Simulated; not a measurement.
# Cs2KMnF6: one candidate structure

Where does Cs2KMnF6 go from the start given, structure reported for this formula (I4/mmm, No. 139)?

Program: an electronic-structure code. Level of theory: DFT PBE, scalar-relativistic, plane waves, PAW. These are calculated values, not measurements.

### 1 The system as given

Symmetry: I4/mmm, No. 139, tetragonal system. The conventional cell has a = 6.126 Å, b = 6.126 Å, c = 8.981 Å, α = 90.00°, β = 90.00°, γ = 90.00°. K (site symmetry 4/mmm) is surrounded by 6 F at 2.51 to 2.53 Å. Cs (site symmetry -4m2) has 12 F at 3.08 to 3.14 Å in its first shell of neighbours. Mn (site symmetry 4/mmm) is surrounded by 6 F at 1.82 to 1.96 Å. Around F (site symmetry 4mm) lie 1 Mn at 1.96 Å and 1 K at 2.53 Å. F (site symmetry m2m) is surrounded by 1 Mn at 1.82 Å and 1 K at 2.51 Å.

Structure file:

```xyz
10
Lattice="-3.0630 3.0630 4.4905 3.0630 -3.0630 4.4905 3.0630 3.0630 -4.4905" Properties=species:S:1:pos:R:3 pbc="T T T"
K     0.0000    0.0000    4.4905
Cs    3.0630    0.0000    2.2452
Cs    0.0000    3.0630    2.2452
Mn    0.0000    0.0000    0.0000
F     0.0000    0.0000    1.9579
F     0.0000    0.0000    7.0231
F     1.2865    1.2865    0.0000
F     1.7765   -1.7765    4.4905
F     1.7765    1.7765    4.4905
F    -1.7765    1.7765    4.4905
```

### 2 Probe: one point at the start

Contents of input.yaml:

```yaml
crystal:
  lattice:
    - [-3.063, 3.063, 4.4905]
    - [3.063, -3.063, 4.4905]
    - [3.063, 3.063, -4.4905]
  atoms:
    - { symbol: K, position: [0.5, 0.5, 0.0] }
    - { symbol: Cs, position: [0.25, 0.75, 0.5] }
    - { symbol: Cs, position: [0.75, 0.25, 0.5] }
    - { symbol: Mn, position: [0.0, 0.0, 0.0], spin: 4.0 }
    - { symbol: F, position: [0.218, 0.218, 0.0] }
    - { symbol: F, position: [0.782, 0.782, 0.0] }
    - { symbol: F, position: [0.21, 0.21, 0.42] }
    - { symbol: F, position: [0.21, 0.79, 0.0] }
    - { symbol: F, position: [0.79, 0.79, 0.58] }
    - { symbol: F, position: [0.79, 0.21, 0.0] }
basis:
  ecutwfc: 420
kpoints:
  mp_grid: { grid: [4, 4, 4] }
hamiltonian:
  xc: pbe
scf:
  occupations: { method: gaussian, width: 0.1 }
  lower_state_search: "off"
output:
  forces: true
  stress: true
  eigenvalues: true
  populations: true
magnetization:
  spin_polarized: true
```

Launch:

```sh
$ dft run input.yaml --threads 1 --pin off --max-ram 2560MiB --backend cpu --events-out ev --progress --plain --runs-dir out
```

The program printed, cut to the lines that bear on the results:

```text
Warning: RAYON_NUM_THREADS=1 ignored (pool sized by the plan → 1); use --threads N
[...]
Pseudopotentials: kind: paw
Pseudopotential: K, paw, valence charge 9, recommended cutoff 420 eV (normal), K.paw
Pseudopotential: Cs, paw, valence charge 9, recommended cutoff 420 eV (normal), Cs.paw
Pseudopotential: Mn, paw, valence charge 15, recommended cutoff 420 eV (normal), Mn.paw
Pseudopotential: F, paw, valence charge 7, recommended cutoff 420 eV (normal), F.paw
Functional definition: PBE
[...]
Crystal: 10 atoms, lattice volume = 168.519 Å³
Basis set: ecut = 420 eV, 3303 PW (Γ), exchange–correlation on 90×90×90 points (8 copies of the dense FFT grid, shifted against one another)
[...]
  atom   7  F      0.98920369     0.98920369     0.00000000
  atom   8  F     -0.98920369     0.98920369    -0.00000000
[...]
--- Stress (GPa, compression-positive) ---
        9.688337       0.000000       0.000000
        0.000000       9.688337       0.000000
        0.000000       0.000000      10.676147
  P = ⅓ Tr σ = 10.0176 GPa (100.176 kbar)
--- Band table (eV; the first three rows and the last of 26) ---
[...]
--- Löwdin populations: 10 sites ---
  site symbol       q [e]    m [muB]
     0      K      8.2259     0.0033
     1     Cs      8.0734     0.0032
     2     Cs      8.0734     0.0032
     3     Mn     13.4892     3.5524
     4      F      7.7022     0.1049
     5      F      7.7022     0.1049
     6      F      7.5969     0.0483
     7      F      7.5969     0.0483
     8      F      7.5969     0.0483
     9      F      7.5969     0.0483
  spilling = 0.004122 (of n_electrons = 84.000000)
```

Run time: 22 s. Hardware: 1 thread of Oxide Virtual Turin-like (Zen 5), shared host; peak memory 0.63 GiB.

Per atom:

| atom | moment in the atom's sphere (μB) | Löwdin electrons |
| --- | --- | --- |
| K1 | 0.00 | 8.23 |
| Cs2 | 0.00 | 8.07 |
| Cs3 | 0.00 | 8.07 |
| Mn4 | 3.09 | 13.49 |
| F5 | 0.08 | 7.70 |
| F6 | 0.08 | 7.70 |
| F7 | 0.03 | 7.60 |
| F8 | 0.03 | 7.60 |
| F9 | 0.03 | 7.60 |
| F10 | 0.03 | 7.60 |

The Löwdin counts miss 0.35 of the 84 electrons, which the atomic orbitals do not span, so they are no charges.

From the probe: pressure 10.0 GPa, largest force 1.66 eV/Å, gap on this mesh 0.33 eV. Stress or forces are large, so a loose relaxation on a coarse mesh comes first.

### 3 Rough relaxation on the coarse mesh

Changes to input.yaml since step 2:

```diff
@@ -9,3 +9,3 @@
     - { symbol: Cs, position: [0.75, 0.25, 0.5] }
-    - { symbol: Mn, position: [0.0, 0.0, 0.0], spin: 4.0 }
+    - { symbol: Mn, position: [0.0, 0.0, 0.0], spin: 3.4 }
     - { symbol: F, position: [0.218, 0.218, 0.0] }
@@ -32 +32,6 @@
   spin_polarized: true
+relax:
+  adjacent_minimum: "off"
+  f_tol: 0.04
+  max_steps: 70
+  cell: { stress_tol: 0.4 }
```

Launch:

```sh
$ dft run input.yaml --threads 1 --pin off --max-ram 2560MiB --backend cpu --events-out ev --progress --plain --runs-dir out
```

The program printed:

```text
Warning: RAYON_NUM_THREADS=1 ignored (pool sized by the plan → 1); use --threads N
Engine: dft, x86_64-unknown-linux-gnu
Pseudopotentials: kind: paw
Pseudopotential: K, paw, valence charge 9, recommended cutoff 420 eV (normal), K.paw
Pseudopotential: Cs, paw, valence charge 9, recommended cutoff 420 eV (normal), Cs.paw
Pseudopotential: Mn, paw, valence charge 15, recommended cutoff 420 eV (normal), Mn.paw
Pseudopotential: F, paw, valence charge 7, recommended cutoff 420 eV (normal), F.paw
Functional definition: PBE
  parameter kappa = 0.804
  parameter beta = 0.06672455060314922
  exchange = pbe_x(kappa = kappa, mu = beta*pi^2/3)
  correlation = pbe_c(beta = beta)
Crystal: 10 atoms, lattice volume = 168.519 Å³
Basis set: ecut = 420 eV, 3303 PW (Γ), exchange–correlation on 90×90×90 points (8 copies of the dense FFT grid, shifted against one another)
Bands: 54, of which v1, the nominal top of the filled ones, is band 42 counted from 1 (41 counted from 0)
Symmetry: 16 space group operations
Space group: I4/mmm (ITA 139), of the structure as read, at distance tolerance 5.5e-5 Å
Magnetic group: BNS 139.531 (UNI 1191), of the structure as read, at distance tolerance 5.5e-5 Å
k-points: 13 of 64
Non-local potential: K, projectors of the file, l = 0: 3, l = 1: 2, l = 2: 2
Non-local potential: Cs, projectors of the file, l = 0: 3, l = 1: 2, l = 2: 2, l = 3: 2
Non-local potential: Mn, projectors of the file, l = 0: 3, l = 1: 2, l = 2: 3, l = 3: 1
Non-local potential: F, projectors of the file, l = 0: 2, l = 1: 2, l = 2: 1
PAW form: soft (Blöchl's): semilocal exchange-correlation on the pseudo side does not see the compensation charge
PAW one-centre angular grid: K, 110 points (default); XC on 64 Gauss nodes
PAW one-centre angular grid: Cs, 194 points (default); XC on 64 Gauss nodes
PAW one-centre angular grid: Mn, 590 points (default); XC on 64 Gauss nodes
PAW one-centre angular grid: F, 110 points (default); XC on 64 Gauss nodes
Initial density: superposition of atomic densities (chi_scale 0.1, normalization cell, long waves kept (reshape's long-wave potential 0.01 eV rms))
Starting moments: Σ|m| = 3.4 μB on 1 of 10 sites
Initial wavefunctions: pseudopotential atomic-orbital guess
Functional: x = pbe(κ = 0.804, μ = 0.2195149727645171), c = pbe(β = 0.06672455060314922)
SCF iter   1: F=—  HF=-21655.664053 eV  |F-HF|=—  |Δ(HF+E_count)|=         —  Δρ=2.03e-1 (↑1.18e-1 ↓2.03e-1)  dr2=1.52e2  dr2_m=4.86e0  M=1.622 μB ∫|m|=2.055 μB  β_m=0.30  ethr=3.10e-3  ⟨swp⟩=7.5  Hψ=5945  notcnv=0  defer=16
preconditioner: auto → Kerker (q_TF=auto, 2.429 Å⁻¹)  [metal: Δε(μ)=0.003 eV  Ē_g=13.286 eV  σ=0.100 eV  W_gap=0.02  n_scr=50 (ndim 8)  ℏωp=24.6 eV  f_vac=0.000  D(μ)=16.15/eV (n_scr^D=180)]
spin=Collinear: Kerker preconditioning applied to the charge; magnetization (m = ρ↑ − ρ↓) channel mixes plain (no charge-response kernel on spin).
SCF iter   2: F=—  HF=-21640.722301 eV  |F-HF|=—  |Δ(HF+E_count)|=    1.49e1  Δρ=5.01e-2 (↑3.93e-2 ↓5.01e-2)  dr2=1.15e1  dr2_m=6.03e-1  M=3.970 μB ∫|m|=4.019 μB  β_m=0.30  ethr=3.10e-3  ⟨swp⟩=4.3  Hψ=3876  notcnv=0  defer=97
SCF iter   3: F=—  HF=-21639.289750 eV  |F-HF|=—  |Δ(HF+E_count)|=    1.43e0  Δρ=3.28e-2 (↑2.50e-2 ↓3.28e-2)  dr2=4.64e0  dr2_m=5.83e-1  M=4.000 μB ∫|m|=4.055 μB  β_m=0.30  ethr=3.10e-3  ⟨swp⟩=3.4  Hψ=3001  notcnv=0  defer=140
Mixer restart at iter 3: flushing history
spin-set hold released at iteration 3 (the charge has settled, or the pull on large starting moments outlasts its swing): the magnetisation degrees of freedom join the quasi-Newton model from the next iteration; the mixer history was flushed
SCF iter   4: F=—  HF=-21638.892098 eV  |F-HF|=—  |Δ(HF+E_count)|=   3.98e-1  Δρ=2.19e-2 (↑1.94e-2 ↓2.19e-2)  dr2=2.66e0  dr2_m=3.61e-1  M=4.000 μB ∫|m|=4.063 μB  β_m=0.60  ethr=3.10e-3  ⟨swp⟩=2.7  Hψ=1916  notcnv=0  defer=134
SCF iter   5: F=—  HF=-21638.379110 eV  |F-HF|=—  |Δ(HF+E_count)|=   5.13e-1  Δρ=8.29e-3 (↑7.43e-3 ↓8.29e-3)  dr2=7.95e-1  dr2_m=5.00e-3  M=4.000 μB ∫|m|=4.071 μB  β_m=0.61  ethr=3.10e-3  ⟨swp⟩=2.7  Hψ=2708  notcnv=0  defer=145
SCF iter   6: F=—  HF=-21638.157968 eV  |F-HF|=—  |Δ(HF+E_count)|=   2.21e-1  Δρ=3.80e-3 (↑3.74e-3 ↓3.80e-3)  dr2=1.49e-1  dr2_m=6.26e-3  M=4.000 μB ∫|m|=4.080 μB  β_m=0.81  ethr=9.47e-4  ⟨swp⟩=3.3  Hψ=2498  notcnv=0  defer=147
SCF iter   7: F=—  HF=-21638.139109 eV  |F-HF|=—  |Δ(HF+E_count)|=   1.89e-2  Δρ=2.68e-3 (↑2.68e-3 ↓2.63e-3)  dr2=4.16e-2  dr2_m=1.41e-4  M=4.000 μB ∫|m|=4.078 μB  β_m=0.77  ethr=1.77e-4  ⟨swp⟩=2.7  Hψ=2127  notcnv=0  defer=142
SCF iter   8: F=—  HF=-21638.130578 eV  |F-HF|=—  |Δ(HF+E_count)|=   8.53e-3  Δρ=5.57e-4 (↑5.27e-4 ↓5.57e-4)  dr2=3.37e-3  dr2_m=1.32e-5  M=4.000 μB ∫|m|=4.078 μB  β_m=0.89  ethr=4.96e-5  ⟨swp⟩=2.5  Hψ=2408  notcnv=0  defer=140
SCF iter   9: F=—  HF=-21638.130795 eV  |F-HF|=—  |Δ(HF+E_count)|=   2.18e-4  Δρ=2.46e-4 (↑2.46e-4 ↓2.36e-4)  dr2=8.51e-4  dr2_m=2.20e-6  M=4.000 μB ∫|m|=4.078 μB  β_m=0.94  ethr=4.01e-6  ⟨swp⟩=2.5  Hψ=2216  notcnv=0  defer=140
SCF iter  10: F=—  HF=-21638.130828 eV  |F-HF|=—  |Δ(HF+E_count)|=   3.27e-5  Δρ=1.54e-4 (↑1.43e-4 ↓1.54e-4)  dr2=1.82e-4  dr2_m=5.11e-7  M=4.000 μB ∫|m|=4.078 μB  β_m=0.96  ethr=1.01e-6  ⟨swp⟩=2.0  Hψ=1785  notcnv=0  defer=140
SCF iter  11: F=—  HF=-21638.130828 eV  |F-HF|=—  |Δ(HF+E_count)|=   2.82e-9  Δρ=1.32e-4 (↑1.32e-4 ↓1.30e-4)  dr2=8.29e-5  dr2_m=2.06e-7  M=4.000 μB ∫|m|=4.078 μB  β_m=0.84  ethr=2.17e-7  ⟨swp⟩=2.0  Hψ=2120  notcnv=0  defer=140
SCF iter  12: F=—  HF=-21638.130867 eV  |F-HF|=—  |Δ(HF+E_count)|=   3.91e-5  Δρ=3.99e-5 (↑3.99e-5 ↓3.94e-5)  dr2=1.27e-5  dr2_m=7.99e-8  M=4.000 μB ∫|m|=4.078 μB  β_m=0.92  ethr=9.86e-8  ⟨swp⟩=2.0  Hψ=2139  notcnv=0  defer=140
SCF iter  13: F=—  HF=-21638.130868 eV  |F-HF|=—  |Δ(HF+E_count)|=   4.37e-7  Δρ=3.46e-5 (↑3.46e-5 ↓2.60e-5)  dr2=4.95e-6  dr2_m=6.68e-8  M=4.000 μB ∫|m|=4.078 μB  β_m=0.82  ethr=1.51e-8  ⟨swp⟩=2.0  Hψ=2285  notcnv=0  defer=140
SCF iter  14: F=—  HF=-21638.130867 eV  |F-HF|=—  |Δ(HF+E_count)|=   9.63e-7  Δρ=9.77e-6 (↑9.77e-6 ↓6.40e-6)  dr2=6.47e-7  dr2_m=9.66e-9  M=4.000 μB ∫|m|=4.078 μB  β_m=0.79  ethr=5.89e-9  ⟨swp⟩=2.0  Hψ=2227  notcnv=0  defer=140
SCF iter  15: F=-21638.130867 eV  HF=-21638.130867 eV  |F-HF|=2.52e-8  |Δ(HF+E_count)|=   9.24e-8  Δρ=2.57e-6 (↑2.57e-6 ↓2.43e-6)  dr2=7.97e-8  dr2_m=2.52e-10  M=4.000 μB ∫|m|=4.078 μB  ethr=1.19e-10  ⟨swp⟩=10.9  Hψ=7367  notcnv=0
SCF 1 converged in 15 iterations: F = -21638.130867 eV  dr2 = 7.97e-8
relax step   1: F+E_penalty+E_count = -21638.13086681 eV  Δ(F+E_penalty+E_count) = +0.000e0 eV  max|allowed force component| = 1.663e0 eV/Å  Δτ_max = 0.0000 Å  P = +10.017 GPa  Ω = 168.519 Å³  (15 SCF iters, dr2 threshold 1.00e-7 eV, accepted)
[... from here on, the SCF cycles and remarks between the steps are left out ...]
relax step   2: F+E_penalty+E_count = -21638.62426701 eV  Δ(F+E_penalty+E_count) = -4.934e-1 eV  max|allowed force component| = 1.034e0 eV/Å  Δτ_max = 0.0411 Å  P = +1.045 GPa  Ω = 192.639 Å³  energy of the carried Pulay correction = -5.845e-2 eV  (10 SCF iters, dr2 threshold 1.00e-6 eV, accepted)
relax step   3: F+E_penalty+E_count = -21638.77438121 eV  Δ(F+E_penalty+E_count) = -1.501e-1 eV  max|allowed force component| = 3.807e-1 eV/Å  Δτ_max = 0.0588 Å  P = +0.380 GPa  Ω = 189.708 Å³  energy of the carried Pulay correction = -5.177e-2 eV  (7 SCF iters, dr2 threshold 1.00e-6 eV, accepted)
relax step   4: F+E_penalty+E_count = -21638.79516707 eV  Δ(F+E_penalty+E_count) = -2.079e-2 eV  max|allowed force component| = 8.751e-2 eV/Å  Δτ_max = 0.0306 Å  P = +0.083 GPa  Ω = 188.905 Å³  energy of the carried Pulay correction = -4.992e-2 eV  (7 SCF iters, dr2 threshold 1.00e-6 eV, accepted)
relax step   5: F+E_penalty+E_count = -21638.79547707 eV  Δ(F+E_penalty+E_count) = -3.100e-4 eV  max|allowed force component| = 7.009e-2 eV/Å  Δτ_max = 0.0142 Å  P = +0.200 GPa  Ω = 189.215 Å³  energy of the carried Pulay correction = -5.063e-2 eV  (6 SCF iters, dr2 threshold 4.79e-7 eV, accepted)
relax step   6: F+E_penalty+E_count = -21638.79644943 eV  Δ(F+E_penalty+E_count) = -9.724e-4 eV  max|allowed force component| = 1.952e-3 eV/Å  Δτ_max = 0.0052 Å  P = +0.014 GPa  Ω = 189.287 Å³  energy of the carried Pulay correction = -5.080e-2 eV  (5 SCF iters, dr2 threshold 3.07e-7 eV, accepted)
relax step   7: F+E_penalty+E_count = -21638.90774102 eV  Δ(F+E_penalty+E_count) = -1.113e-1 eV  max|allowed force component| = 2.710e-3 eV/Å  Δτ_max = 0.0000 Å  P = +1.067 GPa  Ω = 189.287 Å³  stress off target by 1.23e0 GPa  SCF on the basis re-selected at this cell (its energy is not comparable with the rows above)  (7 SCF iters)
relax step   8: F+E_penalty+E_count = -21638.91490444 eV  Δ(F+E_penalty+E_count) = -7.163e-3 eV  max|allowed force component| = 4.312e-3 eV/Å  Δτ_max = 0.0082 Å  P = +0.351 GPa  Ω = 193.062 Å³  energy of the carried Pulay correction = -9.718e-3 eV  (7 SCF iters, dr2 threshold 1.00e-6 eV, accepted)
relax step   9: F+E_penalty+E_count = -21638.91155234 eV  Δ(F+E_penalty+E_count) = +3.352e-3 eV  max|allowed force component| = 2.966e-4 eV/Å  Δτ_max = 0.0043 Å  P = +0.018 GPa  Ω = 194.989 Å³  energy of the carried Pulay correction = -1.538e-2 eV  (6 SCF iters, dr2 threshold 4.64e-7 eV, accepted)
relax step  10: F+E_penalty+E_count = -21638.92802766 eV  Δ(F+E_penalty+E_count) = -1.648e-2 eV  max|allowed force component| = 3.790e-4 eV/Å  Δτ_max = 0.0000 Å  P = +0.064 GPa  Ω = 194.989 Å³  stress off target by 1.05e-1 GPa  SCF on the basis re-selected at this cell (its energy is not comparable with the rows above)  (6 SCF iters)
basis re-selected at this cell: Δ(F+E_penalty+E_count) = -1.648e-2 eV, ΔP = +0.047 GPa vs the last step (what re-selecting the basis moved, of the pressure what is left beyond the Pulay correction that the steps carried, after the strain that the cell walked since its last selection, with what the two solves' SCF thresholds leave and, on support functions, any second-order correction that the steps lacked; it is no measure of the basis error at this ecutwfc). This SCF's stress stands 1.05e-1 GPa from its target on what of the cell is left free (relax.cell.stress_tol is 4.00e-1 GPa) and its largest allowed force component is 3.79e-4 eV/Å (relax.f_tol is 4.00e-2 eV/Å): within both
SCF converged after 6 iterations
Magnetization: 4.0000 μB (44.0000 up, 40.0000 down)
Absolute magnetization: 4.1295 μB (∫|ρ↑−ρ↓|, with the PAW one-centre terms)
Spin contamination: 0.0215 ħ² per cell (⟨S²⟩ above its minimum at these occupations)
Per-site moments (μB) at R_I (Å): [(0.0016726452612615841, 1.0754676046122733), (0.0007633557700809102, 1.3217085861621924), (0.0007633557700810553, 1.3217085861621924), (3.1949565494638517, 0.7774986323799411), (0.06882749891542156, 0.8925789775520029), (0.0688274989154212, 0.8925789775520031), (0.02484678698284804, 0.7774986323799413), (0.0248467869828483, 0.7774986323799412), (0.024846786982848014, 0.7774986323799412), (0.024846786982848187, 0.7774986323799411)]
Free energy (F): -21638.928028 eV
Harris-Foulkes:  -21638.928028 eV  (|F-HF|=1.09e-11)
Internal energy: -21638.928028 eV  (E = F + TS)
E sigma→0 (E₀):  -21638.928028 eV
Fermi energy:    5.428204 eV
--- Per-component energies (eV) ---
  E_band       = -752.875307
  E_kinetic    = 2074.906051
  E_local      = -8648.461110  (includes V_loc(G=0)·N_el)
  E_nonlocal   = 758.155998
  E_hartree    = 3501.459811
  E_xc         = -1077.296386
  E_vxc        = -1177.967396  (∫ρ·V_xc dr)
  E_paw        = -13417.487539  (= ΣΔE_a)
  E_vpaw       = -762.442772  (= ΣTr[D̂ρ^β])
  E_aug_tail   = 0.012406  (compensation charges beyond the density's cutoff)
  E_ewald      = -4830.217258
  E_smearing   = -0.000000  (= −TS)
  E_closure    = 0.000000  (closes the sum)
  Σ components = -21638.928028   (vs F -21638.928028, Δ=0.00e0)
--- Forces (eV/Å), atoms counted from 1 ---
  atom   1  K     -0.00000000     0.00000000     0.00000000
  atom   2  Cs    -0.00000000     0.00000000     0.00000000
  atom   3  Cs     0.00000000    -0.00000000     0.00000000
  atom   4  Mn     0.00000000    -0.00000000     0.00000000
  atom   5  F      0.00000000     0.00000000     0.00037896
  atom   6  F      0.00000000     0.00000000    -0.00037896
  atom   7  F      0.00001273     0.00001273     0.00000000
  atom   8  F     -0.00001273     0.00001273     0.00000000
  atom   9  F     -0.00001273    -0.00001273     0.00000000
  atom  10  F      0.00001273    -0.00001273     0.00000000
  max |Σ_I F_I| component: 1.41e-18 eV/Å
--- Stress (GPa, compression-positive) ---
        0.044098      -0.000000       0.000000
       -0.000000       0.044098       0.000000
        0.000000      -0.000000       0.104912
  P = ⅓ Tr σ = 0.0644 GPa (0.644 kbar)
--- Band table (eV; the first three rows and the last of 26) ---
  k-point 0 ↑: bands = ["-76.7986", "-45.6545", "-45.6545", "-45.1940", "-23.8455", "-18.1315", "-17.7850", "-17.7850", "-17.7783", "-16.5408", "-16.4945", "-15.4493", "-15.4296", "-7.4095", "-7.4095", "-7.3248", "-2.7884", "-2.7577", "-2.7577", "-2.4637", "-2.2985", "-2.2985", "-1.1932", "-1.1119", "-0.2381", "0.2077", "0.2077", "0.4046", "0.4046", "0.5143", "0.6744", "1.1300", "1.2495", "1.2495", "1.6815", "1.9944", "2.2678", "2.2678", "2.3602", "2.3602", "3.2755", "3.5017", "3.5017", "4.9671", "5.8887", "8.8281", "10.2241", "10.3559", "10.8867", "10.8867", "11.1035", "12.0830", "12.0830", "12.2628"]
[... 3 lines left out ...]
--- Relaxed structure (8 steps of the walk, 8 accepted, 2 SCFs on fresh bases) ---
  F+E_penalty+E_count = -21638.92802766 eV   max|allowed force component| = 3.790e-4 eV/Å   (the final SCF, on the basis selected at the relaxed cell)
  cell:  # Å, volume = 194.9894 Å³
    - [-3.1964640926128083, 3.1964640926128083, 4.771022017367942]
    - [3.1964640926128083, -3.1964640926128083, 4.771022017367942]
    - [3.1964640926128083, 3.1964640926128083, -4.771022017367942]
  atoms:
    - { symbol: K, position: [0.5, 0.5, -4.955543720142527e-20] }
    - { symbol: Cs, position: [0.25000000000000006, 0.75, 0.5] }
    - { symbol: Cs, position: [0.75, 0.25000000000000006, 0.5] }
    - { symbol: Mn, position: [2.212633284076421e-19, -1.1146603565907973e-19, -4.9555437201427777e-20] }
    - { symbol: F, position: [0.2267677466684825, 0.2267677466684825, -4.9555437201424214e-20] }
    - { symbol: F, position: [0.7732322533315175, 0.7732322533315175, -4.955543720142503e-20] }
    - { symbol: F, position: [0.20847830010882493, 0.20847830010882493, 0.41695660021764985] }
    - { symbol: F, position: [0.20847830010882495, 0.791521699891175, 0.0] }
    - { symbol: F, position: [0.7915216998911752, 0.7915216998911752, 0.5830433997823501] }
    - { symbol: F, position: [0.791521699891175, 0.20847830010882495, 0.0] }
--- Löwdin populations: 10 sites ---
  site symbol       q [e]    m [muB]
     0      K      8.2070     0.0016
     1     Cs      8.0885     0.0025
     2     Cs      8.0885     0.0025
     3     Mn     13.4410     3.6529
     4      F      7.7246     0.0804
     5      F      7.7246     0.0804
     6      F      7.5974     0.0374
     7      F      7.5974     0.0374
     8      F      7.5974     0.0374
     9      F      7.5974     0.0374
  spilling = 0.004001 (of n_electrons = 84.000000)
```

Wall time 2.1 min (1 thread of Oxide Virtual Turin-like (Zen 5), shared host); peak memory 0.68 GiB.

Step by step:

```csv
step,E - E(step 1) (eV/cell),largest force component (eV/Å),pressure (GPa),volume (Å³)
1,0.0000,1.6628,10.02,168.52
2,-0.4934,1.0337,1.05,192.64
3,-0.6435,0.3807,0.38,189.71
4,-0.6643,0.0875,0.08,188.90
5,-0.6646,0.0701,0.20,189.21
6,-0.6656,0.0020,0.01,189.29
7,-0.7769,0.0027,1.07,189.29
8,-0.7840,0.0043,0.35,193.06
9,-0.7807,0.0003,0.02,194.99
10,-0.7972,0.0004,0.06,194.99
```

Step 1 is the start. Steps 7, 10 each repeat the geometry before them on a plane-wave basis chosen anew, so the energy can jump there without any move. The walk judges its steps with a correction for the finite basis (Pulay term) that this column leaves out, so accepted steps can climb here and lower ones be refused.

Lengths and angles in the start's conventional setting:

|  | before | after | change |
| --- | --- | --- | --- |
| a (Å) | 6.126 | 6.393 | +4.4 % |
| b (Å) | 6.126 | 6.393 | +4.4 % |
| c (Å) | 8.981 | 9.542 | +6.2 % |
| volume (Å³/atom) | 16.85 | 19.50 | +15.7 % |
| shortest distance (Å) | 1.819 | 1.885 | +3.6 % |
| space group (0.01 Å) | I4/mmm | I4/mmm | same |

Forces and stress were held to the start's 16 operations: a distortion of lower symmetry was not tested.

Per atom:

| atom | moment in the atom's sphere (μB) | Löwdin electrons |
| --- | --- | --- |
| K1 | 0.00 | 8.21 |
| Cs2 | 0.00 | 8.09 |
| Cs3 | 0.00 | 8.09 |
| Mn4 | 3.19 | 13.44 |
| F5 | 0.07 | 7.72 |
| F6 | 0.07 | 7.72 |
| F7 | 0.02 | 7.60 |
| F8 | 0.02 | 7.60 |
| F9 | 0.02 | 7.60 |
| F10 | 0.02 | 7.60 |

The Löwdin counts miss 0.34 of the 84 electrons, which the atomic orbitals do not span, so they are no charges.

(Continued in part 2 of 2.)
